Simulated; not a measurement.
# CoO: a response run at many settings, part 3 of 4

This session takes CoO and sets out to find the equilibrium cell, relax to small forces and stress and test how the response depends on the settings, sound and unsound.

DFT PBE+U, scalar-relativistic, plane waves, PAW.

## 5. A stricter relaxation

Response functions are second derivatives at a minimum, so forces and stress are first brought close to zero on the mesh and occupations that the response runs use.

Input file input.yaml:

```yaml
crystal:
  lattice:
    - [-1.4988479147, 1.4988479147, 2.2653713856]
    - [1.4988479147, -1.4988479147, 2.2653713856]
    - [1.4988479147, 1.4988479147, -2.2653713856]
  atoms:
    - { symbol: Co, position: [0.0, 0.0, 0.0], spin: 2.84 }
    - { symbol: O, position: [0.5, 0.5, 0.0], spin: 0.26 }
basis:
  ecutwfc: 420
kpoints:
  mp_grid: { grid: [16, 16, 16] }
hamiltonian:
  xc: pbe
  hubbard: { sites: [{ species: Co, l: d, u_eff: 3.32 }] }
scf:
  occupations: { method: gaussian, width: 0.01 }
output:
  forces: true
  stress: true
  eigenvalues: true
  populations: true
magnetization:
  spin_polarized: true
relax:
  adjacent_minimum: "off"
  f_tol: 0.001
  max_steps: 60
  cell: { stress_tol: 0.01 }
```

Started as:

```sh
$ dft run input.yaml --threads 1 --pin off --max-ram 3072MiB --backend cpu --events-out ev --progress --plain --runs-dir out
```

Output (excerpt; [...] marks lines left out):

```text
Warning: RAYON_NUM_THREADS=1 ignored (pool sized by the plan → 1); use --threads N
Co: projections on atomic orbitals take those of the free atom [Ne] 3s2 3p6 3d7 4s2, of charge +0.00 (hamiltonian.pseudopotentials.projection_atoms); the dataset's partial waves leave at most 1.4e-6 of an orbital's norm unspanned inside its sphere
[...]
  cell:  # Å, volume = 20.3570 Å³
    - [-1.4988479147, 1.4988479147, 2.2653713856]
    - [1.4988479147, -1.4988479147, 2.2653713856]
    - [1.4988479147, 1.4988479147, -2.2653713856]
  atoms:
    - { symbol: Co, position: [0.0, 0.0, 0.0] }
    - { symbol: O, position: [0.5000000000000001, 0.5000000000000001, 0.0] }
--- Löwdin populations: 2 sites ---
  site symbol       q [e]    m [muB]
     0     Co     15.8100     2.6949
     1      O      7.0631     0.2995
  spilling = 0.005517 (of n_electrons = 23.000000)
```


Step by step:

```
step  E - E(step 1) (eV/cell)  largest force component (eV/Å)  pressure (GPa)  volume (Å³)
   1                   0.0000                          0.0000            0.01        20.36
   2                   0.0000                          0.0000            0.01        20.36
```

Step 1 is the start. Step 2 repeats the geometry before it on a plane-wave basis chosen anew for that cell, so its energy need not be comparable with the rows above.

Lengths and angles in the start's conventional setting:

|  | before | after | change |
| --- | --- | --- | --- |
| a (Å) | 2.998 | 2.998 | 0.0 % |
| b (Å) | 2.998 | 2.998 | 0.0 % |
| c (Å) | 4.531 | 4.531 | 0.0 % |
| volume (Å³/atom) | 10.18 | 10.18 | 0.0 % |
| shortest distance (Å) | 2.120 | 2.120 | 0.0 % |
| space group (0.01 Å) | I4/mmm | I4/mmm | same |

The run keeps the 16 symmetry operations of the start, so it could not have lowered the symmetry.

Per atom:

| atom | moment in the atom's sphere (μB) | Löwdin electrons |
| --- | --- | --- |
| Co1 | 2.58 | 15.81 |
| O2 | 0.24 | 7.06 |

## 6. The reference run: elastic constants

input.yaml: that of step 5 with these lines changed.

```diff
@@ -24,6 +24,4 @@
   spin_polarized: true
-relax:
-  adjacent_minimum: "off"
-  f_tol: 0.001
-  max_steps: 60
-  cell: { stress_tol: 0.01 }
+elastic:
+  mode: relaxed_ion
+  stencil: two_point
```

Started as:

```sh
$ dft run input.yaml --threads 1 --pin off --max-ram 3072MiB --backend cpu --events-out ev --progress --plain --runs-dir out
```

Output:

```text
Warning: RAYON_NUM_THREADS=1 ignored (pool sized by the plan → 1); use --threads N
Co: projections on atomic orbitals take those of the free atom [Ne] 3s2 3p6 3d7 4s2, of charge +0.00 (hamiltonian.pseudopotentials.projection_atoms); the dataset's partial waves leave at most 1.4e-6 of an orbital's norm unspanned inside its sphere
O: projections on atomic orbitals take those of the free atom [He] 2s2 2p4, of charge +0.00 (hamiltonian.pseudopotentials.projection_atoms); the dataset's partial waves leave at most 1.9e-8 of an orbital's norm unspanned inside its sphere
[... 9 set-up lines as earlier in the session ...]
Crystal: 2 atoms, lattice volume = 20.357 Å³
Basis set: ecut = 420 eV, 379 PW (Γ), exchange–correlation on 48×48×48 points (8 copies of the dense FFT grid, shifted against one another)
Bands: 18, of which v1, the nominal top of the filled ones, is band 12 counted from 1 (11 counted from 0)
[... 2 set-up lines as earlier in the session ...]
Magnetic group: BNS 139.531 (UNI 1191), of the structure as read, at distance tolerance 2.7e-5 Å
k-points: 349 of 4096
[... 6 set-up lines as earlier in the session ...]
Starting moments: Σ|m| = 3.1 μB on 2 of 2 sites
[... 2 set-up lines as earlier in the session ...]
SCF 1 converged in 17 iterations: F = -5691.273204 eV  dr2 = 5.79e-9
Symmetry: 4 space group operations
k-points: 1098 of 4096
Initial density: read from a saved state, or passed on in memory by an earlier SCF of this step, an earlier step, the calling program or the single point that the run made first
Starting moments: Σ|m| = 3.1 μB on 2 of 2 sites; this step starts from the density that it was given
Initial wavefunctions: those read from a saved state, or passed on in memory by an earlier step or the calling program
SCF 2 converged in 2 iterations: F = -5691.273204 eV  dr2 = 4.10e-8
SCF iter   1: F=—  HF=-5692.297615 eV  |F-HF|=—  |Δ(HF+E_count)|=         —  Δρ=3.59e-1 (↑1.19e-1 ↓3.59e-1)  dr2=3.40e1  dr2_m=3.85e0  M=1.563 μB ∫|m|=1.563 μB  β_m=0.30  ethr=3.10e-3  ⟨swp⟩=5.0  Hψ=54957  notcnv=0
preconditioner: auto → Kerker (q_TF=auto, 2.784 Å⁻¹)  [metal: Δε(μ)=0.001 eV  Ē_g=15.923 eV  σ=0.010 eV  W_gap=0.03  n_scr=10 (ndim 8)  ℏωp=31.9 eV  f_vac=0.000  D(μ)=6.57/eV (n_scr^D=152)]
spin=Collinear: Kerker preconditioning applied to the charge; magnetization (m = ρ↑ − ρ↓) channel mixes plain (no charge-response kernel on spin).
SCF iter   2: F=—  HF=-5690.329524 eV  |F-HF|=—  |Δ(HF+E_count)|=    1.97e0  Δρ=1.32e-1 (↑5.70e-2 ↓1.32e-1)  dr2=2.40e0  dr2_m=8.11e-1  M=3.000 μB ∫|m|=3.008 μB  β_m=0.30  ethr=3.10e-3  ⟨swp⟩=3.0  Hψ=33129  notcnv=0  defer=999
SCF iter   3: F=—  HF=-5690.189488 eV  |F-HF|=—  |Δ(HF+E_count)|=   1.40e-1  Δρ=7.69e-2 (↑3.91e-2 ↓7.69e-2)  dr2=5.47e-1  dr2_m=4.02e-1  M=3.000 μB ∫|m|=3.006 μB  β_m=1.00  ethr=3.10e-3  ⟨swp⟩=2.1  Hψ=24719  notcnv=0  defer=927
SCF iter   4: F=—  HF=-5690.478342 eV  |F-HF|=—  |Δ(HF+E_count)|=   2.89e-1  Δρ=5.51e-2 (↑2.17e-2 ↓5.51e-2)  dr2=6.68e-1  dr2_m=9.12e-2  M=2.804 μB ∫|m|=2.813 μB  β_m=0.30  ethr=2.38e-3  ⟨swp⟩=2.3  Hψ=28450  notcnv=0  defer=958
SCF iter   5: F=—  HF=-5690.590686 eV  |F-HF|=—  |Δ(HF+E_count)|=   1.12e-1  Δρ=3.34e-2 (↑6.57e-3 ↓3.34e-2)  dr2=9.33e-2  dr2_m=5.16e-2  M=2.988 μB ∫|m|=2.998 μB  β_m=1.00  ethr=2.38e-3  ⟨swp⟩=2.2  Hψ=21461  notcnv=0  defer=1005
SCF iter   6: F=—  HF=-5690.842526 eV  |F-HF|=—  |Δ(HF+E_count)|=   2.52e-1  Δρ=2.78e-2 (↑1.93e-2 ↓2.78e-2)  dr2=3.20e-1  dr2_m=8.76e-3  M=3.000 μB ∫|m|=3.011 μB  β_m=0.30  ethr=4.06e-4  ⟨swp⟩=2.7  Hψ=25092  notcnv=0  defer=1015
SCF iter   7: F=—  HF=-5690.958031 eV  |F-HF|=—  |Δ(HF+E_count)|=   1.16e-1  Δρ=2.12e-2 (↑5.99e-3 ↓2.12e-2)  dr2=5.03e-2  dr2_m=1.79e-2  M=2.954 μB ∫|m|=2.961 μB  β_m=0.30  ethr=4.06e-4  ⟨swp⟩=2.3  Hψ=22792  notcnv=0  defer=1072
SCF iter   8: F=—  HF=-5691.098552 eV  |F-HF|=—  |Δ(HF+E_count)|=   1.41e-1  Δρ=2.03e-2 (↑4.71e-3 ↓2.03e-2)  dr2=5.00e-2  dr2_m=1.49e-2  M=2.951 μB ∫|m|=2.956 μB  β_m=0.30  ethr=2.18e-4  ⟨swp⟩=1.9  Hψ=15742  notcnv=0  defer=1072
SCF iter   9: F=—  HF=-5691.183230 eV  |F-HF|=—  |Δ(HF+E_count)|=   8.47e-2  Δρ=1.84e-2 (↑4.87e-3 ↓1.84e-2)  dr2=4.60e-2  dr2_m=9.51e-3  M=2.975 μB ∫|m|=2.979 μB  β_m=0.30  ethr=2.18e-4  ⟨swp⟩=2.0  Hψ=16551  notcnv=0  defer=1081
SCF iter  10: F=—  HF=-5691.228072 eV  |F-HF|=—  |Δ(HF+E_count)|=   4.48e-2  Δρ=1.36e-2 (↑1.36e-2 ↓4.40e-3)  dr2=2.09e-2  dr2_m=7.39e-3  M=2.969 μB ∫|m|=2.971 μB  β_m=0.30  ethr=2.00e-4  ⟨swp⟩=3.0  Hψ=23304  notcnv=0  defer=1098
[... 1 line left out ...]
spin-set hold released at iteration 10 (site moments contracting): the magnetisation degrees of freedom join the quasi-Newton model from the next iteration; the mixer history was flushed
[... 21 lines left out ...]
SCF 3 converged in 27 iterations: F = -5691.273204 eV  dr2 = 2.06e-14
Crystal: 2 atoms, lattice volume = 20.316 Å³
Symmetry: 8 space group operations
k-points: 621 of 4096
Initial density: handed on by an earlier stage of this run
Initial wavefunctions: those handed on with the density
[... 2 lines left out ...]
preconditioner: auto → none  [insulator: Δε(μ)=0.122 eV  Ē_g=15.955 eV  σ=0.010 eV  W_gap=1.00  n_scr=10 (ndim 8)  ℏωp=31.9 eV  f_vac=0.000  D(μ)=0.00/eV (n_scr^D=0)  ε∞_Penn≈5.0]
[... 8 lines left out ...]
SCF 4 converged in 9 iterations: F = -5691.273123 eV  dr2 = 2.32e-15
Crystal: 2 atoms, lattice volume = 20.398 Å³
[... 2 lines left out ...]
preconditioner: auto → none  [insulator: Δε(μ)=0.153 eV  Ē_g=15.916 eV  σ=0.010 eV  W_gap=1.00  n_scr=10 (ndim 8)  ℏωp=31.8 eV  f_vac=0.000  D(μ)=0.00/eV (n_scr^D=0)  ε∞_Penn≈5.0]
[... 7 lines left out ...]
SCF 5 converged in 8 iterations: F = -5691.273135 eV  dr2 = 8.69e-15
[... 2 lines left out ...]
preconditioner: auto → none  [insulator: Δε(μ)=0.135 eV  Ē_g=15.951 eV  σ=0.010 eV  W_gap=1.00  n_scr=10 (ndim 8)  ℏωp=31.9 eV  f_vac=0.000  D(μ)=0.00/eV (n_scr^D=0)  ε∞_Penn≈5.0]
[... 8 lines left out ...]
SCF 6 converged in 9 iterations: F = -5691.273152 eV  dr2 = 6.37e-15
[... 2 lines left out ...]
preconditioner: auto → none  [insulator: Δε(μ)=0.142 eV  Ē_g=15.920 eV  σ=0.010 eV  W_gap=1.00  n_scr=10 (ndim 8)  ℏωp=31.8 eV  f_vac=0.000  D(μ)=0.00/eV (n_scr^D=0)  ε∞_Penn≈5.0]
[... 7 lines left out ...]
SCF 7 converged in 8 iterations: F = -5691.273161 eV  dr2 = 4.43e-14
[... 2 lines left out ...]
preconditioner: auto → none  [insulator: Δε(μ)=0.139 eV  Ē_g=15.935 eV  σ=0.010 eV  W_gap=1.00  n_scr=10 (ndim 8)  ℏωp=31.9 eV  f_vac=0.000  D(μ)=0.00/eV (n_scr^D=0)  ε∞_Penn≈5.0]
[... 12 lines left out ...]
SCF 8 converged in 13 iterations: F = -5691.273199 eV  dr2 = 1.64e-14
The SCF converged. Along the directions that its mixing steps explored, a Ritz value of the dielectric operator 1 − χ₀K read negative at each of the last 4 readings (its real part and the size of its imaginary part sum to between -0.12 and -0.12).
[... 14 lines left out ...]
SCF 9 converged in 13 iterations: F = -5691.273199 eV  dr2 = 1.65e-14
The SCF converged. Along the directions that its mixing steps explored, a Ritz value of the dielectric operator 1 − χ₀K read negative at each of the last 4 readings (its real part and the size of its imaginary part sum to between -0.12 and -0.12).
[... 2 lines left out ...]
eigensolver tolerance schedule calibrated: the retry pair's looser diagonalisation under-reported the residual by θ = 0.67 (0.11/decade); ethr = c·dr2/N_el runs at the constant in force after the calibration composes with the one it found (an armed cap, an earlier calibration), c = 7.7e-2
[... 5 lines left out ...]
SCF iter   7: F=—  HF=-5691.273195 eV  |F-HF|=—  |Δ(HF+E_count)|=  3.38e-10  Δρ=2.00e-7 (↑1.14e-7 ↓2.00e-7)  dr2=7.22e-13  dr2_m=1.85e-12  M=3.000 μB ∫|m|=3.001 μB  β_m=0.82  ethr=2.82e-14 (applied; sched 1.00e-12)  ⟨swp⟩=2.1  Hψ=34464  notcnv=0  defer=2000
SCF iter   8: F=-5691.273195 eV  HF=-5691.273195 eV  |F-HF|=3.64e-12  |Δ(HF+E_count)|=  8.55e-11  Δρ=1.28e-8 (↑9.80e-9 ↓1.28e-8)  dr2=1.06e-14  dr2_m=1.07e-14  M=3.000 μB ∫|m|=3.001 μB  ethr=1.00e-12  ⟨swp⟩=4.0  Hψ=66326  notcnv=0
SCF 10 converged in 8 iterations: F = -5691.273195 eV  dr2 = 1.06e-14
iter 1 solved again at ethr=1.85e-9 eV; its pass at ethr=3.10e-3 eV (dr2=4.26e-7 eV) is discarded
SCF iter   1: F=—  HF=-5691.273040 eV  |F-HF|=—  |Δ(HF+E_count)|=         —  Δρ=1.95e-4 (↑1.23e-4 ↓1.95e-4)  dr2=4.27e-7  dr2_m=2.41e-7  M=3.000 μB ∫|m|=3.001 μB  β_m=0.30  ethr=1.85e-9  ⟨swp⟩=1.7  Hψ=109517  notcnv=0  defer=1979
SCF iter   2: F=—  HF=-5691.273119 eV  |F-HF|=—  |Δ(HF+E_count)|=   7.89e-5  Δρ=1.37e-4 (↑8.63e-5 ↓1.37e-4)  dr2=2.08e-7  dr2_m=1.18e-7  M=3.000 μB ∫|m|=3.001 μB  β_m=0.64  ethr=1.85e-9  ⟨swp⟩=1.0  Hψ=20356  notcnv=0  defer=1979
SCF iter   3: F=—  HF=-5691.273195 eV  |F-HF|=—  |Δ(HF+E_count)|=   7.58e-5  Δρ=9.37e-6 (↑6.97e-6 ↓9.37e-6)  dr2=4.19e-8  dr2_m=5.59e-10  M=3.000 μB ∫|m|=3.001 μB  β_m=0.47  ethr=9.04e-10  ⟨swp⟩=1.6  Hψ=22940  notcnv=0  defer=1979
SCF iter   4: F=—  HF=-5691.273195 eV  |F-HF|=—  |Δ(HF+E_count)|=   9.66e-9  Δρ=1.29e-6 (↑1.29e-6 ↓9.86e-7)  dr2=4.70e-10  dr2_m=1.42e-11  M=3.000 μB ∫|m|=3.001 μB  β_m=0.39  ethr=1.82e-10  ⟨swp⟩=2.1  Hψ=25225  notcnv=0  defer=1979
SCF iter   5: F=—  HF=-5691.273195 eV  |F-HF|=—  |Δ(HF+E_count)|=  1.12e-10  Δρ=3.17e-7 (↑3.17e-7 ↓2.58e-7)  dr2=2.52e-11  dr2_m=6.23e-12  M=3.000 μB ∫|m|=3.001 μB  β_m=0.47  ethr=2.04e-12  ⟨swp⟩=2.3  Hψ=30634  notcnv=0  defer=1979
SCF iter   6: F=—  HF=-5691.273195 eV  |F-HF|=—  |Δ(HF+E_count)|=  1.82e-11  Δρ=1.25e-7 (↑9.90e-8 ↓1.25e-7)  dr2=1.03e-12  dr2_m=1.78e-12  M=3.000 μB ∫|m|=3.001 μB  β_m=0.74  ethr=1.09e-13 (applied; sched 1.00e-12)  ⟨swp⟩=2.4  Hψ=31061  notcnv=0  defer=1997
SCF iter   7: F=-5691.273195 eV  HF=-5691.273195 eV  |F-HF|=9.09e-13  |Δ(HF+E_count)|=  7.28e-12  Δρ=1.61e-8 (↑1.61e-8 ↓1.09e-8)  dr2=1.68e-14  dr2_m=2.52e-14  M=3.000 μB ∫|m|=3.001 μB  ethr=1.00e-12  ⟨swp⟩=4.1  Hψ=69157  notcnv=0
SCF 11 converged in 7 iterations: F = -5691.273195 eV  dr2 = 1.68e-14
SCF converged after 27 iterations
Magnetization: 3.0000 μB (13.0000 up, 10.0000 down)
Absolute magnetization: 3.0007 μB (∫|ρ↑−ρ↓|, with the PAW one-centre terms)
Spin contamination: 0.0030 ħ² per cell (⟨S²⟩ above its minimum at these occupations)
Per-site moments (μB) at R_I (Å): [(2.583240568869758, 0.874372557672641), (0.2356937708841953, 0.874372557672641)]
Free energy (F): -5691.273204 eV
Harris-Foulkes:  -5691.273204 eV  (|F-HF|=0.00e0)
Internal energy: -5691.273204 eV  (E = F + TS)
E sigma→0 (E₀):  -5691.273204 eV
Fermi energy:    12.468190 eV
--- Per-component energies (eV) ---
  E_band       = -337.163306
  E_kinetic    = 615.702140
  E_local      = -3516.146879  (includes V_loc(G=0)·N_el)
  E_nonlocal   = 514.693814
  E_hartree    = 1440.793791
  E_xc         = -228.230751
  E_vxc        = -293.213576  (∫ρ·V_xc dr)
  E_hubbard    = 0.485951  (on-site DFT+U / exact-exchange correction)
  E_vhub       = -11.125745  (the Hubbard potential's part of the band-sum identity)
  E_paw        = -1677.104590  (= ΣΔE_a)
  E_vpaw       = -528.663097  (= ΣTr[D̂ρ^β])
  E_aug_tail   = 0.002455  (compensation charges beyond the density's cutoff)
  E_ewald      = -2841.469135
  E_smearing   = -0.000000  (= −TS)
  E_closure    = 0.000000  (closes the sum)
  Σ components = -5691.273204   (vs F -5691.273204, Δ=0.00e0)
--- Forces (eV/Å), atoms counted from 1 ---
  atom   1  Co     0.00000000    -0.00000000    -0.00000000
  atom   2  O      0.00000000    -0.00000000    -0.00000000
  max |Σ_I F_I| component: 2.83e-29 eV/Å
--- Stress (GPa, compression-positive) ---
        0.007682       0.000000       0.000000
        0.000000       0.007682       0.000000
        0.000000       0.000000       0.006482
  P = ⅓ Tr σ = 0.0073 GPa (0.073 kbar)
--- Band table (eV; the first three rows and the last of 698) ---
  k-point 0 ↑: bands = ["-84.2166", "-48.0318", "-48.0318", "-46.3287", "-6.6875", "6.8008", "7.4372", "8.0623", "8.6919", "8.6919", "10.0694", "10.0694", "10.4809", "13.6362", "29.4453", "29.9021", "30.7924", "30.7924"]
  k-point 1 ↑: bands = ["-84.2164", "-48.0329", "-48.0324", "-46.3291", "-6.6320", "6.7956", "7.2148", "8.0295", "8.6371", "8.6580", "10.0310", "10.0746", "10.5450", "14.0914", "28.4304", "29.5132", "29.8128", "32.0964"]
  k-point 2 ↑: bands = ["-84.2160", "-48.0360", "-48.0342", "-46.3301", "-6.4776", "6.6466", "6.7927", "8.0246", "8.5215", "8.5620", "9.9893", "10.0701", "10.6775", "15.1668", "27.2099", "28.7007", "28.8132", "29.8642"]
  k-point 348 ↓: bands = ["-80.9443", "-44.4825", "-44.4825", "-43.9070", "-5.0965", "6.9615", "9.5199", "9.5199", "11.1496", "11.1496", "12.5371", "13.9524", "15.6981", "19.3022", "22.4083", "25.6024", "29.1518", "29.1518"]
Occupation matrices written to <dir>
--- Elastic constants: 4 strain directions × 2 members + reference (group order 16) ---
  dense FFT box of the reference and of every strained cell: 24×24×24
  strains applied: 11, 33, 23, 12; error gains: componentwise 1.00 (the most a stress slope's error grows in a printed constant), spectral 1.41 (1 for all six strains in a standard setting)
  C = ∂σ_k/∂η_j (tension-positive GPa; Voigt order 11 22 33 23 13 12):
       347.269    122.742     96.402     -0.000     -0.000      0.000
       122.742    347.269     96.402     -0.000     -0.000      0.000
        96.392     96.392    219.230      0.000     -0.000      0.000
         0.000     -0.000      0.000     54.980      0.000      0.000
         0.000     -0.000      0.000     -0.000     54.980      0.000
         0.000      0.000     -0.000      0.000     -0.000     74.954
  reference stress σ⁰ (GPa):     -0.008     -0.008     -0.006     -0.000     -0.000     -0.000
  C* (energy form; C + prestress term) asymmetry max|C*_kj − C*_jk| = 8.053e-3 GPa — a small one proves nothing (zero by symmetry where the batch's group is 432, −43m or m−3m); a large one is finite-difference/SCF noise where every solve meets its electron count
  moduli (Voigt/Reuss/Hill, GPa): K = 171.65/161.52/166.58   G = 76.86/70.60/73.73   E = 192.76   ν = 0.307
  mechanically stable: yes (min eigenvalue of sym C = 54.98 GPa)
  strain η (Voigt 11):  stress-route row diagonal C_11 = 347.27 GPa, energy-path curvature d²(F+E_count+ΔE)/dδ²/Ω₀ = 349.30 GPa
         δ    σ_11 (GPa)             F (eV)   n_scf  n_hpsi   n_pw
    -2.000e-3      -0.7061       -5691.2731230       9  416392    409   relax 0 steps, max|allowed force component| 3.35e-30 eV/Å
     2.000e-3       0.6829       -5691.2731349       8  403051    412   relax 0 steps, max|allowed force component| 1.48e-30 eV/Å
  strain η (Voigt 33):  stress-route row diagonal C_33 = 219.23 GPa, energy-path curvature d²(F+E_count+ΔE)/dδ²/Ω₀ = 223.18 GPa
         δ    σ_33 (GPa)             F (eV)   n_scf  n_hpsi   n_pw
    -2.000e-3      -0.4508       -5691.2731516       9  242622    411   relax 0 steps, max|allowed force component| 5.55e-32 eV/Å
     2.000e-3       0.4262       -5691.2731608       8  201537    412   relax 0 steps, max|allowed force component| 1.58e-30 eV/Å
  strain η (Voigt 23):  stress-route row diagonal C_44 = 54.98 GPa, energy-path curvature d²(F+E_count+ΔE)/dδ²/Ω₀ = 57.68 GPa
         δ    σ_23 (GPa)             F (eV)   n_scf  n_hpsi   n_pw
    -2.000e-3      -0.1100       -5691.2731987      13  1058536    411   relax 0 steps, max|allowed force component| 0.00e0 eV/Å
     2.000e-3       0.1100       -5691.2731987      13  1058581    411   relax 0 steps, max|allowed force component| 0.00e0 eV/Å
  strain η (Voigt 12):  stress-route row diagonal C_66 = 74.95 GPa, energy-path curvature d²(F+E_count+ΔE)/dδ²/Ω₀ = 76.80 GPa
         δ    σ_12 (GPa)             F (eV)   n_scf  n_hpsi   n_pw
    -2.000e-3      -0.1499       -5691.2731949       8  395462    412   relax 0 steps, max|allowed force component| 2.45e-29 eV/Å
     2.000e-3       0.1499       -5691.2731949       7  326276    412   relax 0 steps, max|allowed force component| 3.16e-30 eV/Å
--- Löwdin populations: 2 sites ---
  site symbol       q [e]    m [muB]
     0     Co     15.8100     2.6949
     1      O      7.0631     0.2995
  spilling = 0.005517 (of n_electrons = 23.000000)
```

Wall time 7.2 min (1 thread of Intel Xeon Platinum 8488C (Sapphire Rapids), shared host); peak memory 1.1 GiB.

Derived from the tensor and the density, 6.112 g/cm³, with v_l = √((B+4G/3)/ρ), v_t = √(G/ρ), v_m = [(2/v_t³+1/v_l³)/3]^(−1/3) and Θ = (ħ/k_B)·v_m·(6π²n/V)^(1/3):

| quantity | value |
| --- | --- |
| bulk modulus B | 166.6 GPa |
| shear modulus G | 73.7 GPa |
| B/G | 2.26 |
| universal anisotropy index | 0.51 |
| sound speeds v_l, v_t | 6583, 3473 m/s |
| Debye temperature Θ | 533 K |

Young's modulus by Cartesian direction:

| direction | E (GPa) |
| --- | --- |
| (1, 0, 0) | 284 |
| (0, 1, 0) | 284 |
| (0, 0, 1) | 180 |
| (1, 1, 0) | 216 |
| (1, 0, 1) | 160 |
| (0, 1, 1) | 160 |
| (1, 1, 1) | 161 |

## 7. Trial: SCF threshold 1e-06 eV

input.yaml: that of step 6 with these lines changed.

```diff
@@ -17,2 +17,3 @@
   occupations: { method: gaussian, width: 0.01 }
+  convergence: { dr2_threshold: 1.0e-06 }
 output:
```

Started as:

```sh
$ dft run input.yaml --threads 1 --pin off --max-ram 3072MiB --backend cpu --events-out ev --progress --plain --runs-dir out
```

Output (excerpt; [...] marks lines left out):

```text
Warning: elastic: scf.convergence.dr2_threshold = 1e-6 eV (typed) is looser than the 1e-10 eV advised at elastic.amplitude = 2e-3. Elastic constants divide stress differences by the amplitude, so a small SCF error in a stress becomes a large one in a constant, unseen in the output: at [...]
Warning: scf.convergence.dr2_threshold = 1e-6 eV is looser than this run's default, which is 1e-7 eV or tighter. The error in the forces grows as the threshold's square root, so leave the key out unless less accurate forces are enough
Warning: RAYON_NUM_THREADS=1 ignored (pool sized by the plan → 1); use --threads N
[...]
     2.000e-3       0.1081       -5691.2731992       4  565350    411   relax 0 steps, max|allowed force component| 0.00e0 eV/Å
  strain η (Voigt 12):  stress-route row diagonal C_66 = 75.45 GPa, energy-path curvature d²(F+E_count+ΔE)/dδ²/Ω₀ = 75.75 GPa
         δ    σ_12 (GPa)             F (eV)   n_scf  n_hpsi   n_pw
    -2.000e-3      -0.1511       -5691.2731949       4  329498    412   relax 0 steps, max|allowed force component| 2.48e-29 eV/Å
     2.000e-3       0.1507       -5691.2731949       3  259909    412   relax 0 steps, max|allowed force component| 1.26e-29 eV/Å
--- Löwdin populations: 2 sites ---
  site symbol       q [e]    m [muB]
     0     Co     15.8100     2.6950
     1      O      7.0632     0.2994
  spilling = 0.005516 (of n_electrons = 23.000000)
```

It took 6.3 min on 1 thread of Intel Xeon Platinum 8488C (Sapphire Rapids), shared host; peak memory 1.1 GiB.

(Part 3 of 4 ends here.)
